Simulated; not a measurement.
# BeMgH (doublet): from Hartree-Fock to the top rungs at distance Mg2–H3 = 3.813 Å, cc-pVDZ, part 2 of 2

Gaussian basis; cc-pVDZ, core rule «outside noble gas», up to 6 orbitals frozen.

### Step 11. CASSCF and MRCISD+Q, 5 electrons in 9 orbitals

Input file in.yaml:

```yaml
crystal:
  periodic: [false, false, false]
  atoms:
    - {symbol: Be, position_ang: [0.000000, 0.000000, -2.994143]}
    - {symbol: Mg, position_ang: [0.000000, 0.000000, -0.409429]}
    - {symbol: H, position_ang: [0.000000, 0.000000, 3.403571]}
basis:
  gaussian: {orbitals: cc-pVDZ}
magnetization: {spin_polarized: false, initial_magnetization: 1}
correlation: {method: fic_mrcisd_q, electrons: outside_noble_gas, active_space: {window: {electrons: 5, orbitals: 9}, shells: [{species: Be, l: s, shell: 2}, {species: Be, l: p, shell: 2}, {species: H, l: s, shell: 1}, {species: Mg, l: s, shell: 3}, {species: Mg, l: p, shell: 3}]}}
```

Launch:

```sh
$ dft run in.yaml --threads 1 --pin off --events-out ev --progress --plain --max-ram 2393MiB
```

The log of the run (excerpt; [...] marks lines left out):

```text
Functional definition: HF
  name "HF"
  cite "Fock, Z. Phys. 61, 126 (1930) doi:10.1007/BF01340294"
  parent pbe
[...]
643 factors; integrals over basis functions are off by at most 1.6e-7 eV
[...]
mean field -5841.18081290 eV, -214.6594355794 hartree, gradient 2.6e-6 eV, S^2 0.750000; 4 other end points of the search recorded, 0 dependent functions left out
reference -5841.18081290 eV, -214.6594355794 hartree; 9, 8 occupied and 28, 29 virtual orbitals, 643 factors
state -5843.24079204 eV, -214.7351384166 hartree
contracted CI cycle   1: correlation 0.00000000 eV, 0.0000000000 hartree, residual 3.13e0 eV
contracted CI cycle   2: correlation -0.36190459 eV, -0.0132997482 hartree, residual 8.62e-1 eV
contracted CI cycle   3: correlation -0.38427476 eV, -0.0141218368 hartree, residual 1.85e-1 eV
contracted CI cycle   4: correlation -0.38531381 eV, -0.0141600212 hartree, residual 5.30e-2 eV
contracted CI cycle   5: correlation -0.38539877 eV, -0.0141631436 hartree, residual 1.51e-2 eV
contracted CI cycle   6: correlation -0.38540552 eV, -0.0141633916 hartree, residual 4.50e-3 eV
contracted CI cycle   7: correlation -0.38540610 eV, -0.0141634129 hartree, residual 1.25e-3 eV
contracted CI cycle   8: correlation -0.38540615 eV, -0.0141634147 hartree, residual 3.80e-4 eV
state -5843.24079204 eV, -214.7351384166 hartree; corrected -5843.63291400 eV, -214.7495486330 hartree
Total energy: -5843.63291400 eV, -214.7495486330 hartree
Checks for a lower state left out: starts, orbital_swaps
```

Wall time 3.6 s (1 thread of AMD EPYC 7B13, shared host); peak memory 0.35 GiB.

From the report: 760 determinants; active occupations 1.88, 1.75, 1.00, 0.14, 0.07, 0.07, 0.04, 0.04, 0.02.

### Step 12. CASSCF and NEVPT2, 5 electrons in 9 orbitals

Input file in.yaml:

```yaml
crystal:
  periodic: [false, false, false]
  atoms:
    - {symbol: Be, position_ang: [0.000000, 0.000000, -2.994143]}
    - {symbol: Mg, position_ang: [0.000000, 0.000000, -0.409429]}
    - {symbol: H, position_ang: [0.000000, 0.000000, 3.403571]}
basis:
  gaussian: {orbitals: cc-pVDZ}
magnetization: {spin_polarized: false, initial_magnetization: 1}
correlation: {method: sc_nevpt2, electrons: outside_noble_gas, active_space: {window: {electrons: 5, orbitals: 9}, shells: [{species: Be, l: s, shell: 2}, {species: Be, l: p, shell: 2}, {species: H, l: s, shell: 1}, {species: Mg, l: s, shell: 3}, {species: Mg, l: p, shell: 3}]}}
```

Same command.

The log of the run (excerpt; [...] marks lines left out):

```text
Functional definition: HF
  name "HF"
  cite "Fock, Z. Phys. 61, 126 (1930) doi:10.1007/BF01340294"
  parent pbe
[...]
643 factors; integrals over basis functions are off by at most 1.6e-7 eV
[...]
mean field -5841.18081290 eV, -214.6594355794 hartree, gradient 2.6e-6 eV, S^2 0.750000; 4 other end points of the search recorded, 0 dependent functions left out
reference -5841.18081290 eV, -214.6594355794 hartree; 9, 8 occupied and 28, 29 virtual orbitals, 643 factors
state -5843.24079204 eV, -214.7351384166 hartree
state -5843.24079204 eV, -214.7351384166 hartree; corrected -5843.51824929 eV, -214.7453347825 hartree
Total energy: -5843.51824929 eV, -214.7453347825 hartree
Checks for a lower state left out: starts, orbital_swaps
```

Wall time 2.1 s (1 thread of AMD EPYC 7B13, shared host).

From the report: 760 determinants; active occupations 1.88, 1.75, 1.00, 0.14, 0.07, 0.07, 0.04, 0.04, 0.02.

### Step 13. Full CI

Input file in.yaml:

```yaml
crystal:
  periodic: [false, false, false]
  atoms:
    - {symbol: Be, position_ang: [0.000000, 0.000000, -2.994143]}
    - {symbol: Mg, position_ang: [0.000000, 0.000000, -0.409429]}
    - {symbol: H, position_ang: [0.000000, 0.000000, 3.403571]}
basis:
  gaussian: {orbitals: cc-pVDZ}
magnetization: {spin_polarized: false, initial_magnetization: 1}
correlation: {method: fci, electrons: outside_noble_gas}
```

The command is unchanged.

The log of the run (excerpt; [...] marks lines left out):

```text
Functional definition: HF
  name "HF"
  cite "Fock, Z. Phys. 61, 126 (1930) doi:10.1007/BF01340294"
  parent pbe
[...]
643 factors; integrals over basis functions are off by at most 1.6e-7 eV
[...]
mean field -5841.18081290 eV, -214.6594355794 hartree, gradient 2.6e-6 eV, S^2 0.750000; 4 other end points of the search recorded, 0 dependent functions left out
[...]
determinant -5841.18081290 eV, -214.6594355794 hartree, with singles and doubles -5843.54356917 eV, -214.7462652709 hartree
determinant -5839.74523338 eV, -214.6066790051 hartree, with singles and doubles -5842.89021767 eV, -214.7222550462 hartree
unrestricted determinant -5841.60487284 eV, -214.6750194948 hartree, S^2 1.4720
6 core orbitals not correlated: weight in the atoms' cores, before any rotation towards them, 1.000 or more for the frozen orbitals, at most 0.000 for the correlated occupied ones
reference -5841.18081290 eV, -214.6594355794 hartree; 3, 2 occupied and 28, 29 virtual orbitals, 643 factors
state -5843.64946043 eV, -214.7501567029 hartree
Total energy: -5843.64946043 eV, -214.7501567029 hartree
```

It took 5.5 s on 1 thread of AMD EPYC 7B13, shared host.

From the report: 528,487 determinants, symmetry A1.

### Step 14. How many determinants matter

Natural occupations of the FCI state about the gap (report; correlated orbitals 1 to 10): 1.872, 1.744, 0.999, 0.151, 0.063, 0.063, 0.034, 0.034, 0.016, 0.006. The count of effectively unpaired electrons, Σ n²(2 − n)², is 1.38; a single determinant of this spin has 1.

### Step 15. All levels against the top one

The yardstick is full CI for this spin, exact in this basis with these frozen cores. Rows without a time come out of other runs: HF, MP2 and CCSD of CCSD(T), CCSDT of CCSDT(Q), CASSCF and MRCISD of the multireference runs.

Differences are taken before rounding.

| method | energy from the lowest ROHF (meV) | from FCI (meV) | time |
| --- | --- | --- | --- |
| ROHF | 0.0 | +2468.7 |  |
| UHF | -424.0 | +2044.6 |  |
| RMP2 | -1569.4 | +899.3 |  |
| UMP2 | -1438.0 | +1030.7 |  |
| CISD | -2245.5 | +223.2 | 0.66 s |
| RCCSD | -2362.9 | +105.8 |  |
| UCCSD | -2304.2 | +164.5 |  |
| RCCSD(T) | -2438.5 | +30.1 | 2.3 s |
| UCCSD(T) | -2400.8 | +67.8 | 3.4 s |
| BCCD(T) | -2437.4 | +31.3 | 2.5 s |
| RCCSDT | -2461.2 | +7.5 |  |
| UCCSDT | -2457.1 | +11.6 |  |
| RCCSDT(Q) | -2466.3 | +2.4 | 6.5 s |
| UCCSDT(Q) | -2465.5 | +3.2 | 9 s |
| CASSCF pair | -648.4 | +1820.2 |  |
| NEVPT2 pair | -1776.6 | +692.0 | 0.67 s |
| MRCISD pair | -2320.4 | +148.3 |  |
| MRCISD+Q pair | -2511.8 | -43.1 | 0.82 s |
| CASSCF valence | -2060.0 | +408.7 |  |
| NEVPT2 valence | -2337.5 | +131.2 | 2.1 s |
| MRCISD valence | -2445.4 | +23.3 |  |
| MRCISD+Q valence | -2452.1 | +16.5 | 3.6 s |
| FCI | -2468.7 | 0 | 5.5 s |

Among the levels timed on like hardware and quicker than the yardstick, those that no quicker one beats, quickest first: CISD (0.66 s, +223.2 meV); MRCISD+Q pair (0.82 s, -43.1 meV); RCCSD(T) (2.3 s, +30.1 meV); MRCISD+Q valence (3.6 s, +16.5 meV).

### Step 16. Results

The summary covers parts 1 to 2.

| quantity | value |
| --- | --- |
| FCI from the ROHF energy | -2.4687 eV |
| RMP2 from FCI | +899.3 meV |
| UMP2 from FCI | +1030.7 meV |
| RCCSD from FCI | +105.8 meV |
| RCCSD(T) from FCI | +30.1 meV |
| UCCSD(T) from FCI | +67.8 meV |
| RCCSDT(Q) from FCI | +2.4 meV |
| UCCSDT(Q) from FCI | +3.2 meV |
| NEVPT2 pair from FCI | +692.0 meV |
| MRCISD+Q pair from FCI | -43.1 meV |
| NEVPT2 valence from FCI | +131.2 meV |
| levels within 1 kcal/mol (43 meV) | RCCSD(T), BCCD(T), RCCSDT, UCCSDT, RCCSDT(Q), UCCSDT(Q), MRCISD+Q pair, MRCISD valence, MRCISD+Q valence |
| T1 diagnostic | 0.029 |
| effectively unpaired electrons | 1.38 |

In words: RCCSD(T) lands +30.1 meV from the yardstick (1.2 % of the correlation energy). CCSD(T) misses by +30.1 meV on the restricted determinant and by +67.8 meV on the unrestricted one; the two need not hold the same state or core. MRCISD+Q pair falls below full CI: the +Q correction isn't variational, and the cores differ from full CI's. The occupations show some static correlation. Of the multireference levels listed MRCISD+Q valence comes nearest in total energy (+16.5 meV), which doesn't show that its space is the better one. These misses are within one basis, not against nature; the frozen cores of restricted and unrestricted runs differ, which can shift their rows.

Levels on UHF freeze UHF's core orbitals, full CI those of ROHF, so the U rows can settle a little off it for that reason alone.


For cost: MRCISD+Q valence gets within 16.5 meV in 3.6 s, where FCI took 5.5 s; the quickest level in the cost chart, CISD, takes 0.66 s and misses by 223.2 meV.
